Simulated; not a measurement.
Crystal: SrMg.

```xyz
2
Lattice="2.0418 1.1788 5.5224 -2.0418 1.1788 5.5224 0.0000 -2.3577 5.5224" Properties=species:S:1:pos:R:3 pbc="T T T"
Sr    0.0000    0.0000    8.2836
Mg    0.0000    0.0000    0.0000
```

The cell comes from a database or a generator and needn't be the stable form of this composition.

A run of the program on this cell left the log below. Logs are shortened: lines on timing, memory, paths and dates and some standing lists are left out, and cuts for length are marked.

```text
Warning: RAYON_NUM_THREADS=1 ignored (pool sized by the plan → 1); use --threads N
LAPW: plane waves up to 4.842 Å⁻¹, error target 1.0e-3 eV per atom; small_component_spin mean_spin; Mg in spheres of 1.673 Å, 10 of its electrons in bands, Dirac shells []; Sr in spheres of 1.958 Å, 20 of its electrons in bands, Dirac shells [] (how accurate: hamiltonian.pseudopotentials.lapw.basis_error, Limitations)
Engine: dft, x86_64-unknown-linux-gnu
Pseudopotentials: kind: all_electron
Pseudopotential: Sr, LAPW, valence charge 20, lapw/all_electron/scalar/gaussian/Sr, Koelling and Harmon's equation, gaussian nucleus
Pseudopotential: Mg, LAPW, valence charge 10, lapw/all_electron/scalar/gaussian/Mg, Koelling and Harmon's equation, gaussian nucleus
Functional definition: PBE
  parameter kappa = 0.804
  parameter beta = 0.06672455060314922
  exchange = pbe_x(kappa = kappa, mu = beta*pi^2/3)
  correlation = pbe_c(beta = beta)
Crystal: 2 atoms, lattice volume = 79.753 Å³
Basis set: ecut = 89.31506405611108 eV, 159 PW (Γ), FFT grids on a1−a3, a2−a3, a3, exchange–correlation at level 2
Bands: 19, of which v1, the nominal top of the filled ones, is band 15 counted from 1 (14 counted from 0)
Symmetry: 12 space group operations
Space group: R-3m (ITA 166), of the structure as read, at distance tolerance 4.3e-5 Å
k-points: 65 of 512
Non-local potential: Sr, projectors of the file, none
Non-local potential: Mg, projectors of the file, none
Initial density: superposition of atomic densities (chi_scale 0.1, normalization cell, long waves kept (reshape's long-wave potential 0.00 eV rms))
Initial wavefunctions: plane waves of lowest kinetic energy (no species holds an atomic orbital)
Functional: x = pbe(κ = 0.804, μ = 0.2195149727645171), c = pbe(β = 0.06672455060314922)
iter 1 solved again at ethr=4.20e-4 eV; its pass at ethr=1.00e-1 eV (dr2=1.26e-1 eV) is discarded
SCF iter   1: F=—  HF=-91970.278856 eV  |F-HF|=—  |Δ(HF+E_count)|=         —  Δρ=6.81e-3  dr2=1.27e-1  ethr=4.20e-4  ⟨swp⟩=2.8  Hψ=7963  notcnv=0
preconditioner: auto → Kerker (q_TF=auto, 2.318 Å⁻¹)  [metal: Δε(μ)=0.006 eV  Ē_g=3.473 eV  σ=0.100 eV  W_gap=0.03  n_scr=16 (ndim 8)  ℏωp=8.3 eV  f_vac=0.000  D(μ)=2.12/eV (n_scr^D=14)]
SCF iter   2: F=—  HF=-91970.254823 eV  |F-HF|=—  |Δ(HF+E_count)|=   2.40e-2  Δρ=4.41e-3  dr2=4.57e-2  ethr=4.20e-4  ⟨swp⟩=2.0  Hψ=3784  notcnv=0
SCF iter   3: F=—  HF=-91970.247478 eV  |F-HF|=—  |Δ(HF+E_count)|=   7.34e-3  Δρ=1.80e-3  dr2=6.51e-3  ethr=1.52e-4  ⟨swp⟩=2.1  Hψ=3852  notcnv=0
iter 4 solved again at ethr=1.44e-6 eV; its pass at ethr=2.17e-5 eV (dr2=4.32e-4 eV) is discarded
SCF iter   4: F=—  HF=-91970.247715 eV  |F-HF|=—  |Δ(HF+E_count)|=         —  Δρ=5.01e-4  dr2=4.30e-4  ethr=1.44e-6  ⟨swp⟩=2.0  Hψ=6288  notcnv=0
the basis was enlarged: its passes take 1.7 MiB over the memory plan, 1 of 1 planned eigensolver slots
SCF iter   5: F=—  HF=-91970.247605 eV  |F-HF|=—  |Δ(HF+E_count)|=   1.09e-4  Δρ=1.58e-4  dr2=4.64e-5  ethr=1.43e-6  ⟨swp⟩=2.0  Hψ=3766  notcnv=0
SCF iter   6: F=—  HF=-91970.247601 eV  |F-HF|=—  |Δ(HF+E_count)|=   4.57e-6  Δρ=6.32e-5  dr2=5.92e-6  ethr=1.55e-7  ⟨swp⟩=2.2  Hψ=3777  notcnv=0
SCF iter   7: F=—  HF=-91970.247599 eV  |F-HF|=—  |Δ(HF+E_count)|=   1.44e-6  Δρ=3.18e-5  dr2=1.44e-6  ethr=1.97e-8  ⟨swp⟩=2.0  Hψ=3763  notcnv=0
SCF iter   8: F=—  HF=-91970.247600 eV  |F-HF|=—  |Δ(HF+E_count)|=   1.91e-7  Δρ=9.81e-6  dr2=2.21e-7  ethr=4.81e-9  ⟨swp⟩=2.0  Hψ=3763  notcnv=0
SCF iter   9: F=-91970.247600 eV  HF=-91970.247600 eV  |F-HF|=1.67e-9  |Δ(HF+E_count)|=   9.08e-8  Δρ=3.41e-6  dr2=1.69e-8  ethr=7.37e-10  ⟨swp⟩=2.4  Hψ=3791  notcnv=0
SCF 1 converged in 9 iterations: F = -91970.247600 eV  dr2 = 1.69e-8
SCF converged after 9 iterations
Free energy (F): -91970.247600 eV
Harris-Foulkes:  -91970.247600 eV  (|F-HF|=1.67e-9)
Internal energy: -91970.236658 eV  (E = F + TS)
E sigma→0 (E₀):  -91970.242129 eV
Entropy (-TS):   -0.010942 eV (-5.471 meV/atom)
Fermi energy:    5.346010 eV
--- Per-component energies (eV) ---
  E_band       = -1667.576819
  E_kinetic    = 94545.144525
  E_xc         = -3308.953721
  E_electrostatic = -183206.427462  (all electrons and nuclei)
  E_smearing   = -0.010942  (= −TS)
  E_closure    = 0.000000  (closes the sum)
  E_atoms      = -91967.379958  (free atoms, spherical and without spin; not in F)
  Σ components = -91970.247600   (vs F -91970.247600, Δ=0.00e0)
  Basis errors (estimates in eV, not in F): energy 3.4e-4 per atom: plane waves 3.0e-4 (1.6e-4 summed), levels above the bands 0.0e0, relativity 2.5e-8, radial functions 4.6e-5, core shells 1.8e-8; eigenvalues (radial functions only) 1.8e-6; not estimated: angular momenta, meshes, grids; target (lapw.basis_error) 1.0e-3; muffin-tin radii Mg 1.673 Å, Sr 1.958 Å
--- Forces (eV/Å), atoms counted from 1 ---
  atom   1  Sr    -0.00000000     0.00000000     0.00000000
  atom   2  Mg    -0.00000000     0.00000000     0.00000000
  max |Σ_I F_I| component: 1.31e-30 eV/Å
--- Stress (GPa, compression-positive) ---
       -0.274455      -0.000000       0.000000
        0.000000      -0.274455      -0.000000
        0.000000      -0.000000       0.862417
  P = ⅓ Tr σ = 0.1045 GPa (1.045 kbar)
--- Band table (eV; the first three rows and the last of 65) ---
  k-point 0: bands = ["-117.7071", "-117.7071", "-117.6984", "-117.6984", "-117.6972", "-70.8615", "-37.6252", "-37.6252", "-37.6086", "-30.7383", "-12.7602", "-12.6340", "-12.6340", "0.7702", "5.1300", "5.9613", "8.1541", "8.1541", "9.4081"]
  k-point 1: bands = ["-117.7071", "-117.7071", "-117.6984", "-117.6984", "-117.6972", "-70.8615", "-37.6253", "-37.6252", "-37.6086", "-30.7357", "-12.7550", "-12.6704", "-12.6423", "0.9937", "5.2497", "6.0239", "7.7057", "8.3955", "9.0753"]
  k-point 2: bands = ["-117.7071", "-117.7071", "-117.6984", "-117.6984", "-117.6972", "-70.8615", "-37.6257", "-37.6253", "-37.6085", "-30.7296", "-12.7568", "-12.7424", "-12.6624", "1.6372", "5.3420", "6.4399", "6.6986", "8.2512", "8.5085"]
  k-point 64: bands = ["-117.7071", "-117.7071", "-117.6984", "-117.6984", "-117.6972", "-70.8615", "-37.6252", "-37.6252", "-37.6086", "-30.7382", "-12.7683", "-12.6341", "-12.6341", "1.8576", "2.5946", "7.6134", "8.0264", "8.0264", "9.6243"]
```

Q: What input gives this log?

A: Single point with PBE, no spin polarisation. The files as run (others can give the same):

input.yaml
```yaml
crystal:
  lattice:
    - [2.0418069193, 1.1788377745, 5.5224155537]
    - [-2.0418069193, 1.1788377745, 5.5224155537]
    - [0.0, -2.357675549, 5.5224155537]
  atoms:
    - { symbol: Sr, position: [0.5, 0.5, 0.5] }
    - { symbol: Mg, position: [0.0, 0.0, 0.0] }
kpoints:
  mp_grid: { grid: [8, 8, 8] }
scf:
  occupations: { method: gaussian, width: 0.1 }
hamiltonian:
  xc: pbe
  pseudopotentials: { kind: all_electron, lapw: { basis_error: 0.001 } }
output:
  forces: true
  stress: true
  eigenvalues: true
```

Potentials or basis: all-electron LAPW, scalar-relativistic.
The run is started by
```console
$ dft run input.yaml --threads 1 --pin off --max-ram 3072MiB --backend cpu --events-out ev --progress --plain --runs-dir out
```

Time and hardware: the PBE single point behind this (2 atoms in its input) took 9.7 s on one thread of Intel Xeon Platinum 8375C (Ice Lake), with a peak memory of 0.3 GiB. The host was shared, so the time is rough. The program was a development build.
